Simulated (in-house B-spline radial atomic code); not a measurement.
**U²¹⁺: binding energies from hole states**

How tightly is each shell of U²¹⁺ bound, and how much do the other electrons relax when one leaves?

The numbers are computed with in-house B-spline radial atomic code version 1 (Dirac-Hartree-Fock, average of configuration, Fermi nucleus, basis-set limit), except any that are marked as measured or tabulated.

## 1. The atom as given

```
element       : uranium (Z = 92)
charge        : +21
electrons     : 71
configuration : [Xe] 4f14 5d3
Hamiltonian   : Dirac-Coulomb
nucleus       : Fermi, rms radius 5.857 fm
```

The outer shells:

[Xe] 4f14 5d3
```
[Xe] core
4f [↑↓][↑↓][↑↓][↑↓][↑↓][↑↓][↑↓]
5d [↑ ][↑ ][↑ ][  ][  ]
```

The boxes draw the filling by Hund's rule, which heavy ions in jj coupling don't follow; these runs average over all states of the configuration.

Settings of the run:

```ini
Z = 92
electrons = 71.0
configuration = [Xe] 4f14 5d3
hamiltonian = dirac
method = hf
spin_polarised = False
nucleus = fermi
rms_radius = 5.8571
mass_number = 238
atomic_mass = 238.050786936
speed_of_light = 137.035999084
```

The reference is known from an earlier run: -27896.850234 hartree in all. Up to eight levels, counted from the top:

| orbital | occupation | energy (eV) | <r> (bohr) |
| --- | --- | --- | --- |
| 4d5/2 | 6 | -1218.64 | 0.3591 |
| 4f5/2 | 6 | -868.22 | 0.3460 |
| 4f7/2 | 8 | -856.76 | 0.3511 |
| 5s1/2 | 2 | -766.45 | 0.6462 |
| 5p1/2 | 2 | -694.02 | 0.6645 |
| 5p3/2 | 4 | -630.32 | 0.7237 |
| 5d3/2 | 1.2 | -526.97 | 0.7710 |
| 5d5/2 | 1.8 | -516.30 | 0.7887 |

## 2. The 3d3/2 hole

In configurations, a minus sign after the shell means j = l − 1/2 and a plus sign j = l + 1/2; the count of electrons follows.

Settings: those of step 1 with these lines changed.

```diff
@@ -1,4 +1,4 @@
 Z = 92
-electrons = 71.0
-configuration = [Xe] 4f14 5d3
+electrons = 70.0
+configuration = 1s2 2s2 2p6 3s2 3p6 3d-3 3d+6 4s2 4p6 4d10 4f14 5s2 5p6 5d3
 hamiltonian = dirac
```

From the run's result record (rounded, not every field):

```text
{
  "status": "converged",
  "iterations": 9,
  "energy [hartree]": {"total": -27741.6383385, "kinetic": 33962.9704836, "nuclear": -70185.3339079, "coulomb": 8917.50824792, "exact_exchange": -436.783162084},
  "breit [hartree]": {"gaunt": 41.56819, "retardation": -4.376503, "frequency_dependence": -1.008196},
  "qed [hartree]": {"self_energy": 33.90467, "uehling": -8.444272, "wichmann_kroll": 0.4498426},
  "total_with_corrections [hartree]": -27679.507671,
  "orbitals [hartree, bohr; first row names the columns]": [
    ["name", "occ", "eps", "<r>"],
    ["1s1/2", 2.0, -4302.5865, 0.013658],
    ["2s1/2", 2.0, -829.35548, 0.056497],
    ["2p1/2", 2.0, -799.55453, 0.045795],
    ["2p3/2", 4.0, -658.85508, 0.055977],
    ["3s1/2", 2.0, -227.92319, 0.14651],
    ["3p1/2", 2.0, -214.25831, 0.13774],
    ["3p3/2", 4.0, -181.54978, 0.15576],
    ["3d3/2", 3.0, -160.69823, 0.13505],
    ["3d5/2", 6.0, -154.08488, 0.13967],
    ["4s1/2", 2.0, -73.634562, 0.31665],
    ["4p1/2", 2.0, -67.504663, 0.31476],
    ["4p3/2", 4.0, -58.631811, 0.34845],
    ["4d3/2", 4.0, -48.788975, 0.34379],
    ["4d5/2", 6.0, -47.186804, 0.35423],
    ["4f5/2", 6.0, -34.258938, 0.33903],
    ["4f7/2", 8.0, -33.894997, 0.34312],
    ["5s1/2", 2.0, -29.739853, 0.63696],
    ["5p1/2", 2.0, -27.044114, 0.65375],
    ["5p3/2", 4.0, -24.611733, 0.71103],
    ["5d3/2", 1.2, -20.747849, 0.7536],
    ["5d5/2", 1.8, -20.347467, 0.77017]
  ],
  "sum_r [bohr^k]": {"-1": 763.0331, "1": 21.54294, "2": 10.81828},
  "energy_minus_base [hartree]": 155.211895,
  "energy_minus_base_with_corrections [hartree]": 154.912453
}
```

Run time: 0.94 s. Hardware: 1 thread, shared host.

energy_minus_base is the energy less that of the reference run.

## 3. The 3d5/2 hole

Settings: those of step 2 with these lines changed.

```diff
@@ -2,3 +2,3 @@
 electrons = 70.0
-configuration = 1s2 2s2 2p6 3s2 3p6 3d-3 3d+6 4s2 4p6 4d10 4f14 5s2 5p6 5d3
+configuration = 1s2 2s2 2p6 3s2 3p6 3d-4 3d+5 4s2 4p6 4d10 4f14 5s2 5p6 5d3
 hamiltonian = dirac
```

Results of the run:

```text
{
  "status": "converged",
  "iterations": 9,
  "energy [hartree]": {"total": -27748.2112632, "kinetic": 33983.0390467, "nuclear": -70216.2819285, "coulomb": 8922.07608847, "exact_exchange": -437.044469883},
  "breit [hartree]": {"gaunt": 41.67427, "retardation": -4.37794, "frequency_dependence": -1.003549},
  "qed [hartree]": {"self_energy": 33.88782, "uehling": -8.443901, "wichmann_kroll": 0.449824},
  "total_with_corrections [hartree]": -27685.987837,
  "orbitals [hartree, bohr; first row names the columns]": [
    ["name", "occ", "eps", "<r>"],
    ["1s1/2", 2.0, -4302.2442, 0.013659],
    ["2s1/2", 2.0, -829.09619, 0.056501],
    ["2p1/2", 2.0, -799.50041, 0.045816],
    ["2p3/2", 4.0, -658.43943, 0.055972],
    ["3s1/2", 2.0, -227.84669, 0.14654],
    ["3p1/2", 2.0, -214.61686, 0.13772],
    ["3p3/2", 4.0, -181.29588, 0.15584],
    ["3d3/2", 4.0, -160.69507, 0.13438],
    ["3d5/2", 5.0, -153.94044, 0.14045],
    ["4s1/2", 2.0, -73.623296, 0.31669],
    ["4p1/2", 2.0, -67.524803, 0.31472],
    ["4p3/2", 4.0, -58.608623, 0.34856],
    ["4d3/2", 4.0, -48.848193, 0.34412],
    ["4d5/2", 6.0, -47.133655, 0.3539],
    ["4f5/2", 6.0, -34.341651, 0.33826],
    ["4f7/2", 8.0, -33.832772, 0.3438],
    ["5s1/2", 2.0, -29.737214, 0.63702],
    ["5p1/2", 2.0, -27.047639, 0.6537],
    ["5p3/2", 4.0, -24.606198, 0.71117],
    ["5d3/2", 1.2, -20.760267, 0.7532],
    ["5d5/2", 1.8, -20.334994, 0.77063]
  ],
  "sum_r [bohr^k]": {"-1": 763.3695, "1": 21.54158, "2": 10.8203},
  "energy_minus_base [hartree]": 148.638971,
  "energy_minus_base_with_corrections [hartree]": 148.432287
}
```

Run time: 0.9 s. Hardware: 1 thread, shared host.

## 4. The 4s hole

Settings: those of step 3 with these lines changed.

```diff
@@ -2,3 +2,3 @@
 electrons = 70.0
-configuration = 1s2 2s2 2p6 3s2 3p6 3d-4 3d+5 4s2 4p6 4d10 4f14 5s2 5p6 5d3
+configuration = 1s2 2s2 2p6 3s2 3p6 3d10 4s1 4p6 4d10 4f14 5s2 5p6 5d3
 hamiltonian = dirac
```

Results of the run:

```text
{
  "status": "converged",
  "iterations": 9,
  "energy [hartree]": {"total": -27826.0487934, "kinetic": 34022.7794497, "nuclear": -70401.8737801, "coulomb": 8993.3108223, "exact_exchange": -440.265285297},
  "breit [hartree]": {"gaunt": 41.8142, "retardation": -4.403216, "frequency_dependence": -1.007773},
  "qed [hartree]": {"self_energy": 33.74524, "uehling": -8.406169, "wichmann_kroll": 0.4479161},
  "total_with_corrections [hartree]": -27763.8220209,
  "orbitals [hartree, bohr; first row names the columns]": [
    ["name", "occ", "eps", "<r>"],
    ["1s1/2", 2.0, -4299.6192, 0.013658],
    ["2s1/2", 2.0, -826.27024, 0.056523],
    ["2p1/2", 2.0, -796.63445, 0.045822],
    ["2p3/2", 4.0, -655.75774, 0.056004],
    ["3s1/2", 2.0, -226.18399, 0.14704],
    ["3p1/2", 2.0, -212.80392, 0.13814],
    ["3p3/2", 4.0, -179.94735, 0.15631],
    ["3d3/2", 4.0, -158.75047, 0.13501],
    ["3d5/2", 6.0, -152.1277, 0.14039],
    ["4s1/2", 1.0, -73.331574, 0.31906],
    ["4p1/2", 2.0, -66.8921, 0.31634],
    ["4p3/2", 4.0, -58.102167, 0.35047],
    ["4d3/2", 4.0, -48.441294, 0.34649],
    ["4d5/2", 6.0, -46.794633, 0.35674],
    ["4f5/2", 6.0, -34.012295, 0.34195],
    ["4f7/2", 8.0, -33.580772, 0.34684],
    ["5s1/2", 2.0, -29.623141, 0.63821],
    ["5p1/2", 2.0, -26.963488, 0.65564],
    ["5p3/2", 4.0, -24.530467, 0.71316],
    ["5d3/2", 1.2, -20.687743, 0.7559],
    ["5d5/2", 1.8, -20.274115, 0.77303]
  ],
  "sum_r [bohr^k]": {"-1": 765.386, "1": 21.47936, "2": 10.83509},
  "energy_minus_base [hartree]": 70.8014405,
  "energy_minus_base_with_corrections [hartree]": 70.598103
}
```

Run time: 0.92 s. Hardware: 1 thread, shared host.

## 5. The 4p1/2 hole

Settings: those of step 4 with these lines changed.

```diff
@@ -2,3 +2,3 @@
 electrons = 70.0
-configuration = 1s2 2s2 2p6 3s2 3p6 3d10 4s1 4p6 4d10 4f14 5s2 5p6 5d3
+configuration = 1s2 2s2 2p6 3s2 3p6 3d10 4s2 4p-1 4p+4 4d10 4f14 5s2 5p6 5d3
 hamiltonian = dirac
```

Results of the run:

```text
{
  "status": "converged",
  "iterations": 9,
  "energy [hartree]": {"total": -27832.1849604, "kinetic": 34031.6374866, "nuclear": -70415.1860535, "coulomb": 8992.02343787, "exact_exchange": -440.659831367},
  "breit [hartree]": {"gaunt": 41.73594, "retardation": -4.395435, "frequency_dependence": -1.009882},
  "qed [hartree]": {"self_energy": 33.86194, "uehling": -8.434832, "wichmann_kroll": 0.4492784},
  "total_with_corrections [hartree]": -27769.941174,
  "orbitals [hartree, bohr; first row names the columns]": [
    ["name", "occ", "eps", "<r>"],
    ["1s1/2", 2.0, -4299.8122, 0.013658],
    ["2s1/2", 2.0, -826.39269, 0.056514],
    ["2p1/2", 2.0, -796.63914, 0.045826],
    ["2p3/2", 4.0, -655.83954, 0.056001],
    ["3s1/2", 2.0, -226.29264, 0.14689],
    ["3p1/2", 2.0, -212.73156, 0.13827],
    ["3p3/2", 4.0, -179.98993, 0.15631],
    ["3d3/2", 4.0, -158.74975, 0.13499],
    ["3d5/2", 6.0, -152.15779, 0.14039],
    ["4s1/2", 2.0, -73.022069, 0.31807],
    ["4p1/2", 1.0, -67.206496, 0.31749],
    ["4p3/2", 4.0, -58.264767, 0.35017],
    ["4d3/2", 4.0, -48.285131, 0.34678],
    ["4d5/2", 6.0, -46.85133, 0.35658],
    ["4f5/2", 6.0, -33.96279, 0.34202],
    ["4f7/2", 8.0, -33.604464, 0.34676],
    ["5s1/2", 2.0, -29.654538, 0.63867],
    ["5p1/2", 2.0, -26.92876, 0.6552],
    ["5p3/2", 4.0, -24.542312, 0.71298],
    ["5d3/2", 1.2, -20.677823, 0.75609],
    ["5d5/2", 1.8, -20.278596, 0.77292]
  ],
  "sum_r [bohr^k]": {"-1": 765.5313, "1": 21.47918, "2": 10.83345},
  "energy_minus_base [hartree]": 64.6652734,
  "energy_minus_base_with_corrections [hartree]": 64.4789499
}
```

Wall time 0.94 s (1 thread, shared host).

## 6. The 4p3/2 hole

Settings: those of step 5 with these lines changed.

```diff
@@ -2,3 +2,3 @@
 electrons = 70.0
-configuration = 1s2 2s2 2p6 3s2 3p6 3d10 4s2 4p-1 4p+4 4d10 4f14 5s2 5p6 5d3
+configuration = 1s2 2s2 2p6 3s2 3p6 3d10 4s2 4p-2 4p+3 4d10 4f14 5s2 5p6 5d3
 hamiltonian = dirac
```

Results of the run:

```text
{
  "status": "converged",
  "iterations": 9,
  "energy [hartree]": {"total": -27840.8493076, "kinetic": 34064.9685075, "nuclear": -70465.5332036, "coulomb": 9000.92287242, "exact_exchange": -441.207483878},
  "breit [hartree]": {"gaunt": 41.81941, "retardation": -4.396311, "frequency_dependence": -0.9936476},
  "qed [hartree]": {"self_energy": 33.86292, "uehling": -8.44046, "wichmann_kroll": 0.4496265},
  "total_with_corrections [hartree]": -27778.5111063,
  "orbitals [hartree, bohr; first row names the columns]": [
    ["name", "occ", "eps", "<r>"],
    ["1s1/2", 2.0, -4299.3939, 0.013658],
    ["2s1/2", 2.0, -826.149, 0.056517],
    ["2p1/2", 2.0, -796.47368, 0.045821],
    ["2p3/2", 4.0, -655.56404, 0.056008],
    ["3s1/2", 2.0, -226.10367, 0.14693],
    ["3p1/2", 2.0, -212.66348, 0.13814],
    ["3p3/2", 4.0, -179.76215, 0.15649],
    ["3d3/2", 4.0, -158.59405, 0.13503],
    ["3d5/2", 6.0, -151.95952, 0.14041],
    ["4s1/2", 2.0, -72.950201, 0.31807],
    ["4p1/2", 2.0, -66.981503, 0.31638],
    ["4p3/2", 3.0, -58.229709, 0.35186],
    ["4d3/2", 4.0, -48.402648, 0.3467],
    ["4d5/2", 6.0, -46.659719, 0.35704],
    ["4f5/2", 6.0, -33.941986, 0.3425],
    ["4f7/2", 8.0, -33.480496, 0.3474],
    ["5s1/2", 2.0, -29.635968, 0.63912],
    ["5p1/2", 2.0, -26.955281, 0.65594],
    ["5p3/2", 4.0, -24.511284, 0.71232],
    ["5d3/2", 1.2, -20.678522, 0.75632],
    ["5d5/2", 1.8, -20.260639, 0.77354]
  ],
  "sum_r [bohr^k]": {"-1": 766.0787, "1": 21.46178, "2": 10.82507},
  "energy_minus_base [hartree]": 56.0009262,
  "energy_minus_base_with_corrections [hartree]": 55.9090175
}
```

Run time: 0.93 s. Hardware: 1 thread, shared host.

## 7. The 4d3/2 hole

Settings: those of step 6 with these lines changed.

```diff
@@ -2,3 +2,3 @@
 electrons = 70.0
-configuration = 1s2 2s2 2p6 3s2 3p6 3d10 4s2 4p-2 4p+3 4d10 4f14 5s2 5p6 5d3
+configuration = 1s2 2s2 2p6 3s2 3p6 3d10 4s2 4p6 4d-3 4d+6 4f14 5s2 5p6 5d3
 hamiltonian = dirac
```

Results of the run:

```text
{
  "status": "converged",
  "iterations": 9,
  "energy [hartree]": {"total": -27850.6898583, "kinetic": 34075.8928614, "nuclear": -70484.8433936, "coulomb": 9000.15944128, "exact_exchange": -441.898767381},
  "breit [hartree]": {"gaunt": 41.86376, "retardation": -4.408434, "frequency_dependence": -1.006149},
  "qed [hartree]": {"self_energy": 33.88312, "uehling": -8.44053, "wichmann_kroll": 0.4496442},
  "total_with_corrections [hartree]": -27788.3117284,
  "orbitals [hartree, bohr; first row names the columns]": [
    ["name", "occ", "eps", "<r>"],
    ["1s1/2", 2.0, -4299.2506, 0.013658],
    ["2s1/2", 2.0, -826.18317, 0.056519],
    ["2p1/2", 2.0, -796.42845, 0.045823],
    ["2p3/2", 4.0, -655.63434, 0.056006],
    ["3s1/2", 2.0, -226.15853, 0.14691],
    ["3p1/2", 2.0, -212.68309, 0.13813],
    ["3p3/2", 4.0, -179.84623, 0.15633],
    ["3d3/2", 4.0, -158.56992, 0.13518],
    ["3d5/2", 6.0, -152.0219, 0.1404],
    ["4s1/2", 2.0, -73.114765, 0.31807],
    ["4p1/2", 2.0, -66.829465, 0.31638],
    ["4p3/2", 4.0, -58.229545, 0.35029],
    ["4d3/2", 3.0, -48.416863, 0.34621],
    ["4d5/2", 6.0, -46.79921, 0.35683],
    ["4f5/2", 6.0, -33.832403, 0.34243],
    ["4f7/2", 8.0, -33.533792, 0.34728],
    ["5s1/2", 2.0, -29.645164, 0.63892],
    ["5p1/2", 2.0, -26.942381, 0.65617],
    ["5p3/2", 4.0, -24.531927, 0.71331],
    ["5d3/2", 1.2, -20.654311, 0.75759],
    ["5d5/2", 1.8, -20.268215, 0.77334]
  ],
  "sum_r [bohr^k]": {"-1": 766.2885, "1": 21.46155, "2": 10.82181},
  "energy_minus_base [hartree]": 46.1603756,
  "energy_minus_base_with_corrections [hartree]": 46.1083955
}
```

Run time: 1.1 s. Hardware: 1 thread, shared host.

## 8. The 4d5/2 hole

Settings: those of step 7 with these lines changed.

```diff
@@ -2,3 +2,3 @@
 electrons = 70.0
-configuration = 1s2 2s2 2p6 3s2 3p6 3d10 4s2 4p6 4d-3 4d+6 4f14 5s2 5p6 5d3
+configuration = 1s2 2s2 2p6 3s2 3p6 3d10 4s2 4p6 4d-4 4d+5 4f14 5s2 5p6 5d3
 hamiltonian = dirac
```

Results of the run:

```text
{
  "status": "converged",
  "iterations": 9,
  "energy [hartree]": {"total": -27852.2969631, "kinetic": 34080.8210232, "nuclear": -70493.7611812, "coulomb": 9002.67572447, "exact_exchange": -442.032529501},
  "breit [hartree]": {"gaunt": 41.88918, "retardation": -4.408681, "frequency_dependence": -1.004894},
  "qed [hartree]": {"self_energy": 33.87901, "uehling": -8.440428, "wichmann_kroll": 0.4496391},
  "total_with_corrections [hartree]": -27789.8964211,
  "orbitals [hartree, bohr; first row names the columns]": [
    ["name", "occ", "eps", "<r>"],
    ["1s1/2", 2.0, -4299.1521, 0.013658],
    ["2s1/2", 2.0, -826.10569, 0.05652],
    ["2p1/2", 2.0, -796.39801, 0.045826],
    ["2p3/2", 4.0, -655.52296, 0.056006],
    ["3s1/2", 2.0, -226.10988, 0.14692],
    ["3p1/2", 2.0, -212.65168, 0.13814],
    ["3p3/2", 4.0, -179.78914, 0.15632],
    ["3d3/2", 4.0, -158.59488, 0.13502],
    ["3d5/2", 6.0, -151.92521, 0.14056],
    ["4s1/2", 2.0, -73.090629, 0.31811],
    ["4p1/2", 2.0, -67.016576, 0.31642],
    ["4p3/2", 4.0, -58.109066, 0.35043],
    ["4d3/2", 4.0, -48.421442, 0.3467],
    ["4d5/2", 5.0, -46.762171, 0.35664],
    ["4f5/2", 6.0, -33.933996, 0.34255],
    ["4f7/2", 8.0, -33.420079, 0.34745],
    ["5s1/2", 2.0, -29.639321, 0.63904],
    ["5p1/2", 2.0, -26.953812, 0.65596],
    ["5p3/2", 4.0, -24.521042, 0.71358],
    ["5d3/2", 1.2, -20.677009, 0.75639],
    ["5d5/2", 1.8, -20.24726, 0.77438]
  ],
  "sum_r [bohr^k]": {"-1": 766.3855, "1": 21.45646, "2": 10.81913},
  "energy_minus_base [hartree]": 44.5532708,
  "energy_minus_base_with_corrections [hartree]": 44.5237027
}
```

It took 1.3 s on 1 thread, shared host.

## 9. Binding energies

| hole | ΔSCF (eV) | with Breit, QED, recoil (eV) | −ε of the parent (eV) | −ε less ΔSCF (eV) |
| --- | --- | --- | --- | --- |
| 3d3/2 | 4223.53 | 4215.38 | 4250.78 | 27.25 |
| 3d5/2 | 4044.67 | 4039.05 | 4070.86 | 26.19 |
| 4s | 1926.61 | 1921.07 | 1934.29 | 7.69 |
| 4p1/2 | 1759.63 | 1754.56 | 1767.47 | 7.84 |
| 4p3/2 | 1523.86 | 1521.36 | 1530.23 | 6.37 |
| 4d3/2 | 1256.09 | 1254.67 | 1262.80 | 6.71 |
| 4d5/2 | 1212.36 | 1211.55 | 1218.64 | 6.28 |

What this shows: Relaxation of the remaining electrons brings each binding energy under −ε, by 27.2 eV for 3d3/2 and 6.28 eV for 4d5/2. The spin-orbit splitting of the 3d hole is 176.33 eV with those corrections. Two partly filled shells share a symmetry and can mix in the average, which may lower the energy, in these hole states: 3d3/2; 3d5/2; 4d3/2; 4d5/2. Values are for the free ion, measured from the vacuum level.
